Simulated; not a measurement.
# BeB2: single points about a listed cell

How do energy, forces, pressure and gap of BeB2 change under moves of single atoms, further strains and shifts, swapped elements, other functionals? Each case is one self-consistent run.

Computed with an electronic-structure code (DFT PBE, scalar-relativistic, plane waves, PAW, unless a step's input says otherwise).

## 1. The structure to begin with

It takes space group P6/mmm (No. 191, hexagonal). The conventional cell has a = 2.930 Å, b = 2.930 Å, c = 2.877 Å, α = 90.00°, β = 90.00°, γ = 120.00°. Be (site symmetry 6/mmm) is surrounded by 12 B at 2.22 Å. Around B (site symmetry -6m2) lie 3 B at 1.69 Å and 6 Be at 2.22 Å.

As a file:

```xyz
3
Lattice="2.9297 0.0000 0.0000 -1.4648 2.5372 0.0000 0.0000 0.0000 2.8773" Properties=species:S:1:pos:R:3 pbc="T T T"
Be    0.0000    0.0000    0.0000
B     0.0000    1.6915    1.4387
B     1.4648    0.8457    1.4387
```

The structure comes from the Materials Project (structure only).

## 2. Substitution of an element, cell strained: Be → Ca, first probe

Against the listed cell: Ca takes all sites of Be, and lengths are scaled by 1.182 as a first guess of the size; strain xx, yy, zz, yz, xz, xy = +2.5, +2.5, +2.5, +0.0, +0.0, +0.0 %.

File input.yaml:

```yaml
crystal:
  lattice:
    - [3.5472585411, 0.0, 0.0]
    - [-1.7736292705, 3.0720160104, 0.0]
    - [0.0, 0.0, 3.483866755]
  atoms:
    - { symbol: Ca, position: [0.0, 0.0, 0.0] }
    - { symbol: B, position: [0.33333333, 0.66666667, 0.5] }
    - { symbol: B, position: [0.66666667, 0.33333333, 0.5] }
basis:
  ecutwfc: 420
kpoints:
  mp_grid: { grid: [6, 6, 6] }
hamiltonian:
  xc: pbe
scf:
  occupations: { method: gaussian, width: 0.1 }
output:
  forces: true
  stress: true
  eigenvalues: true
```

On the command line:

```console
$ dft run input.yaml --threads 1 --pin off --max-ram 1331MiB --backend cpu --events-out ev --progress --plain --runs-dir out
```

The log of the run, shortened:

```text
[...]
SCF converged after 7 iterations
Free energy (F): -2128.153084 eV
[...]
E sigma→0 (E₀):  -2128.149137 eV
Entropy (-TS):   -0.007894 eV (-2.631 meV/atom)
Fermi energy:    8.798172 eV
[...]
--- Forces (eV/Å), atoms counted from 1 ---
  atom   1  Ca    -0.00000000     0.00000000     0.00000000
  atom   2  B     -0.00000000     0.00000000     0.00000000
  atom   3  B     -0.00000000    -0.00000000     0.00000000
[...]
--- Stress (GPa, compression-positive) ---
      -17.058743       0.000000       0.000000
        0.000000     -17.058743       0.000000
        0.000000       0.000000      20.450421
  P = ⅓ Tr σ = -4.5557 GPa (-45.557 kbar)
--- Band table (eV; the first three rows and the last of 28) ---
  k-point 0: bands = ["-30.2682", "-11.3217", "-11.2248", "-11.2248", "-1.1460", "7.9288", "7.9288", "8.8261", "10.5980", "11.9964", "14.0294", "14.0294"]
[...]
```

Run time: 1.1 s. Hardware: 1 thread of an Arm CPU, shared host; peak memory 0.27 GiB.

## 3. Substitution of an element, cell strained: Be → Ca

Changes to input.yaml since step 2:

```diff
@@ -12,3 +12,3 @@
 kpoints:
-  mp_grid: { grid: [6, 6, 6] }
+  mp_grid: { grid: [15, 15, 12] }
 hamiltonian:
@@ -21 +21,2 @@
   eigenvalues: true
+  populations: true
```

On the command line:

```console
$ dft run input.yaml --threads 1 --pin off --max-ram 1331MiB --backend cpu --events-out ev --progress --plain --runs-dir out
```

The log of the run, shortened:

```text
Warning: RAYON_NUM_THREADS=1 ignored (pool sized by the plan → 1); use --threads N
[...]
Pseudopotentials: kind: paw
Pseudopotential: Ca, paw, valence charge 10, recommended cutoff 420 eV (normal), Ca.paw
Pseudopotential: B, paw, valence charge 3, recommended cutoff 420 eV (normal), B.paw
Functional definition: PBE
[...]
Crystal: 3 atoms, lattice volume = 37.965 Å³
Basis set: ecut = 420 eV, 737 PW (Γ), exchange–correlation on 48×48×48 points (8 copies of the dense FFT grid, shifted against one another)
Bands: 12, of which v1, the nominal top of the filled ones, is band 8 counted from 1 (7 counted from 0)
Symmetry: 24 space group operations
Space group: P6/mmm (ITA 191), of the structure as read, at distance tolerance 3.4e-5 Å
k-points: 189 of 2700
[...]
SCF iter   1: F=—  HF=-2128.156530 eV  |F-HF|=—  |Δ(HF+E_count)|=         —  Δρ=3.59e-3  dr2=5.94e-3  ethr=1.77e-3  ⟨swp⟩=5.7  Hψ=15133  notcnv=0
[...]
SCF converged after 6 iterations
Free energy (F): -2128.154791 eV
[...]
E sigma→0 (E₀):  -2128.150759 eV
Entropy (-TS):   -0.008066 eV (-2.689 meV/atom)
Fermi energy:    8.757034 eV
[...]
--- Forces (eV/Å), atoms counted from 1 ---
  atom   1  Ca    -0.00000000     0.00000000     0.00000000
  atom   2  B      0.00000000     0.00000000     0.00000000
  atom   3  B      0.00000000    -0.00000000     0.00000000
[...]
--- Stress (GPa, compression-positive) ---
      -16.645466      -0.000000       0.000000
       -0.000000     -16.645466       0.000000
        0.000000       0.000000      19.827367
  P = ⅓ Tr σ = -4.4879 GPa (-44.879 kbar)
--- Band table (eV; the first three rows and the last of 189) ---
  k-point 0: bands = ["-30.2725", "-11.3257", "-11.2288", "-11.2288", "-1.1445", "7.9306", "7.9306", "8.8262", "10.5943", "11.9963", "14.0324", "14.0324"]
[...]
--- Löwdin populations: 3 sites ---
  site symbol       q [e]
     0     Ca      8.2424
     1      B      3.7564
     2      B      3.7564
  spilling = 0.015305 (of n_electrons = 16.000000)
```

It took 6.1 s on 1 thread of an Arm CPU, shared host; peak memory 0.33 GiB.

Per atom:

| atom | Löwdin electrons |
| --- | --- |
| Ca1 | 8.24 |
| B2 | 3.76 |
| B3 | 3.76 |

The Löwdin counts miss 0.25 of the 16 electrons, which the atomic orbitals do not span, so they are no charges.

## 4. A change within the space group

The change: strain xx, yy, zz, yz, xz, xy = +5.5, +5.5, -0.5, +0.0, +0.0, +0.0 %.

File input.yaml:

```yaml
crystal:
  lattice:
    - [3.0917023299, 0.0, 0.0]
    - [-1.5458511649, 2.6774927586, 0.0]
    - [0.0, 0.0, 2.8638115255]
  atoms:
    - { symbol: Be, position: [0.0, 0.0, 0.0] }
    - { symbol: B, position: [0.33333333, 0.66666667, 0.5] }
    - { symbol: B, position: [0.66666667, 0.33333333, 0.5] }
basis:
  ecutwfc: 420
kpoints:
  mp_grid: { grid: [18, 18, 14] }
hamiltonian:
  xc: pbe
scf:
  occupations: { method: gaussian, width: 0.1 }
output:
  forces: true
  stress: true
  eigenvalues: true
```

On the command line:

```console
$ dft run input.yaml --threads 1 --pin off --max-ram 1331MiB --backend cpu --events-out ev --progress --plain --runs-dir out
```

The log of the run, shortened:

```text
Warning: RAYON_NUM_THREADS=1 ignored (pool sized by the plan → 1); use --threads N
[...]
[... 1 set-up line as earlier in the session ...]
Pseudopotential: Be, paw, valence charge 2, recommended cutoff 420 eV (normal), Be.paw
[... 2 set-up lines as earlier in the session ...]
[...]
Crystal: 3 atoms, lattice volume = 23.707 Å³
Basis set: ecut = 420 eV, 465 PW (Γ), exchange–correlation on 48×48×40 points (8 copies of the dense FFT grid, shifted against one another)
Bands: 8, of which v1, the nominal top of the filled ones, is band 4 counted from 1 (3 counted from 0)
[... 1 set-up line as earlier in the session ...]
Space group: P6/mmm (ITA 191), of the structure as read, at distance tolerance 2.9e-5 Å
k-points: 296 of 4536
[...]
SCF iter   1: F=—  HF=-403.968949 eV  |F-HF|=—  |Δ(HF+E_count)|=         —  Δρ=3.15e-3  dr2=3.00e-3  ethr=1.77e-3  ⟨swp⟩=5.1  Hψ=17173  notcnv=0
[...]
SCF iter   6: F=-403.967963 eV  HF=-403.967963 eV  |F-HF|=5.76e-11  |Δ(HF+E_count)|=   1.42e-8  Δρ=5.05e-7  dr2=9.05e-11  ethr=4.56e-10  ⟨swp⟩=2.5  Hψ=8632  notcnv=0
[...]
SCF converged after 6 iterations
Free energy (F): -403.967963 eV
[...]
E sigma→0 (E₀):  -403.967151 eV
Entropy (-TS):   -0.001624 eV (-0.541 meV/atom)
Fermi energy:    8.656460 eV
[...]
--- Forces (eV/Å), atoms counted from 1 ---
  atom   1  Be    -0.00000000     0.00000000     0.00000000
  atom   2  B     -0.00000000     0.00000000     0.00000000
  atom   3  B      0.00000000    -0.00000000     0.00000000
[...]
--- Stress (GPa, compression-positive) ---
      -31.622845       0.000000       0.000000
        0.000000     -31.622845       0.000000
        0.000000       0.000000      -1.385530
  P = ⅓ Tr σ = -21.5437 GPa (-215.437 kbar)
--- Band table (eV; the first three rows and the last of 296) ---
  k-point 0: bands = ["-5.2655", "7.3112", "8.0076", "8.0076", "11.2718", "11.2718", "14.6777", "15.6576"]
[...]
```

Run time: 4 s. Hardware: 1 thread of an Arm CPU, shared host; peak memory 0.33 GiB.

## 5. A distortion of lower symmetry

The change: strain xx, yy, zz, yz, xz, xy = -0.4, -0.4, -6.4, +0.0, +0.0, +0.0 %; atoms moved by 0.03 Å root mean square, at most 0.04 Å.

File input.yaml:

```yaml
crystal:
  lattice:
    - [2.9166826225, 0.0, 0.0]
    - [-1.4583413112, 2.5259212459, 0.0]
    - [0.0, 0.0, 2.6919195326]
  atoms:
    - { symbol: Be, position: [0.0, 0.0, 0.0147450356] }
    - { symbol: B, position: [0.33333333, 0.66666667, 0.4926274822] }
    - { symbol: B, position: [0.66666667, 0.33333333, 0.4926274822] }
basis:
  ecutwfc: 420
kpoints:
  mp_grid: { grid: [15, 15, 14] }
hamiltonian:
  xc: pbe
scf:
  occupations: { method: gaussian, width: 0.1 }
output:
  forces: true
  stress: true
  eigenvalues: true
```

On the command line:

```console
$ dft run input.yaml --threads 1 --pin off --max-ram 1331MiB --backend cpu --events-out ev --progress --plain --runs-dir out
```

The log of the run, shortened:

```text
Warning: RAYON_NUM_THREADS=1 ignored (pool sized by the plan → 1); use --threads N
[...]
[... 4 set-up lines as earlier in the session ...]
[...]
Crystal: 3 atoms, lattice volume = 19.832 Å³
Basis set: ecut = 420 eV, 393 PW (Γ), exchange–correlation on 40×40×36 points (8 copies of the dense FFT grid, shifted against one another)
Bands: 8, of which v1, the nominal top of the filled ones, is band 4 counted from 1 (3 counted from 0)
Symmetry: 12 space group operations
Space group: P6mm (ITA 183), of the structure as read, at distance tolerance 2.7e-5 Å
k-points: 216 of 3150 (time reversal used)
[...]
SCF iter   1: F=—  HF=-404.135772 eV  |F-HF|=—  |Δ(HF+E_count)|=         —  Δρ=1.94e-3  dr2=5.13e-4  ethr=1.77e-3  ⟨swp⟩=5.2  Hψ=12752  notcnv=0
[...]
SCF iter   6: F=-404.135715 eV  HF=-404.135715 eV  |F-HF|=2.06e-10  |Δ(HF+E_count)|=   6.05e-9  Δρ=1.21e-6  dr2=3.57e-10  ethr=2.97e-10  ⟨swp⟩=1.7  Hψ=5799  notcnv=0
[...]
SCF converged after 6 iterations
Free energy (F): -404.135715 eV
[...]
E sigma→0 (E₀):  -404.134525 eV
Entropy (-TS):   -0.002381 eV (-0.794 meV/atom)
Fermi energy:    10.681988 eV
[...]
--- Forces (eV/Å), atoms counted from 1 ---
  atom   1  Be    -0.00000000     0.00000000    -0.12734787
  atom   2  B      0.00000000    -0.00000000     0.06368581
  atom   3  B     -0.00000000     0.00000000     0.06368581
[...]
--- Stress (GPa, compression-positive) ---
        5.791546       0.000000       0.000000
        0.000000       5.791546       0.000000
        0.000000       0.000000      21.808277
  P = ⅓ Tr σ = 11.1305 GPa (111.305 kbar)
--- Band table (eV; the first three rows and the last of 216) ---
  k-point 0: bands = ["-4.6076", "9.2074", "9.9682", "9.9682", "13.4748", "13.4748", "17.6480", "19.5351"]
[...]
```

Run time: 4.2 s. Hardware: 1 thread of an Arm CPU, shared host; peak memory 0.32 GiB.

## 6. One element swapped, cell strained: Be → Mg, first probe

Against the listed cell: Mg takes all sites of Be, and lengths are scaled by 1.102 as a first guess of the size; strain xx, yy, zz, yz, xz, xy = -1.1, -1.1, -1.1, +0.0, +0.0, +0.0 %.

File input.yaml:

```yaml
crystal:
  lattice:
    - [3.19314952, 0.0, 0.0]
    - [-1.59657476, 2.7653486025, 0.0]
    - [0.0, 0.0, 3.1360858893]
  atoms:
    - { symbol: Mg, position: [0.0, 0.0, 0.0] }
    - { symbol: B, position: [0.33333333, 0.66666667, 0.5] }
    - { symbol: B, position: [0.66666667, 0.33333333, 0.5] }
basis:
  ecutwfc: 420
kpoints:
  mp_grid: { grid: [6, 6, 6] }
hamiltonian:
  xc: pbe
scf:
  occupations: { method: gaussian, width: 0.1 }
output:
  forces: true
  stress: true
  eigenvalues: true
```

On the command line:

```console
$ dft run input.yaml --threads 1 --pin off --max-ram 1331MiB --backend cpu --events-out ev --progress --plain --runs-dir out
```

The log of the run, shortened:

```text
Warning: RAYON_NUM_THREADS=1 ignored (pool sized by the plan → 1); use --threads N
[...]
[... 1 set-up line as earlier in the session ...]
Pseudopotential: Mg, paw, valence charge 10, recommended cutoff 420 eV (normal), Mg.paw
[... 2 set-up lines as earlier in the session ...]
[...]
Crystal: 3 atoms, lattice volume = 27.692 Å³
Basis set: ecut = 420 eV, 539 PW (Γ), exchange–correlation on 48×48×48 points (8 copies of the dense FFT grid, shifted against one another)
Bands: 12, of which v1, the nominal top of the filled ones, is band 8 counted from 1 (7 counted from 0)
[... 1 set-up line as earlier in the session ...]
Space group: P6/mmm (ITA 191), of the structure as read, at distance tolerance 3.0e-5 Å
k-points: 28 of 216
[...]
SCF iter   1: F=—  HF=-2235.665080 eV  |F-HF|=—  |Δ(HF+E_count)|=         —  Δρ=1.64e-3  dr2=8.01e-4  ethr=1.77e-3  ⟨swp⟩=5.0  Hψ=1787  notcnv=0
[...]
SCF iter   6: F=-2235.665830 eV  HF=-2235.665830 eV  |F-HF|=1.09e-11  |Δ(HF+E_count)|=  5.95e-10  Δρ=3.00e-7  dr2=1.34e-11  ethr=3.68e-12  ⟨swp⟩=1.5  Hψ=1044  notcnv=0
[...]
SCF converged after 6 iterations
Free energy (F): -2235.665830 eV
[...]
E sigma→0 (E₀):  -2235.663380 eV
Entropy (-TS):   -0.004901 eV (-1.634 meV/atom)
Fermi energy:    9.921315 eV
[...]
--- Forces (eV/Å), atoms counted from 1 ---
  atom   1  Mg     0.00000000    -0.00000000     0.00000000
  atom   2  B      0.00000000     0.00000000     0.00000000
  atom   3  B      0.00000000    -0.00000000     0.00000000
[...]
--- Stress (GPa, compression-positive) ---
      -12.520478      -0.000000       0.000000
       -0.000000     -12.520478       0.000000
        0.000000       0.000000      28.327942
  P = ⅓ Tr σ = 1.0957 GPa (10.957 kbar)
--- Band table (eV; the first three rows and the last of 28) ---
  k-point 0: bands = ["-65.0288", "-31.7865", "-31.7698", "-31.7698", "-2.8724", "8.5433", "9.3554", "9.3554", "14.0900", "14.6952", "14.6952", "15.8966"]
[...]
```

Wall time 0.86 s (1 thread of an Arm CPU, shared host); peak memory 0.25 GiB.

(Part 1 of 2 ends here.)
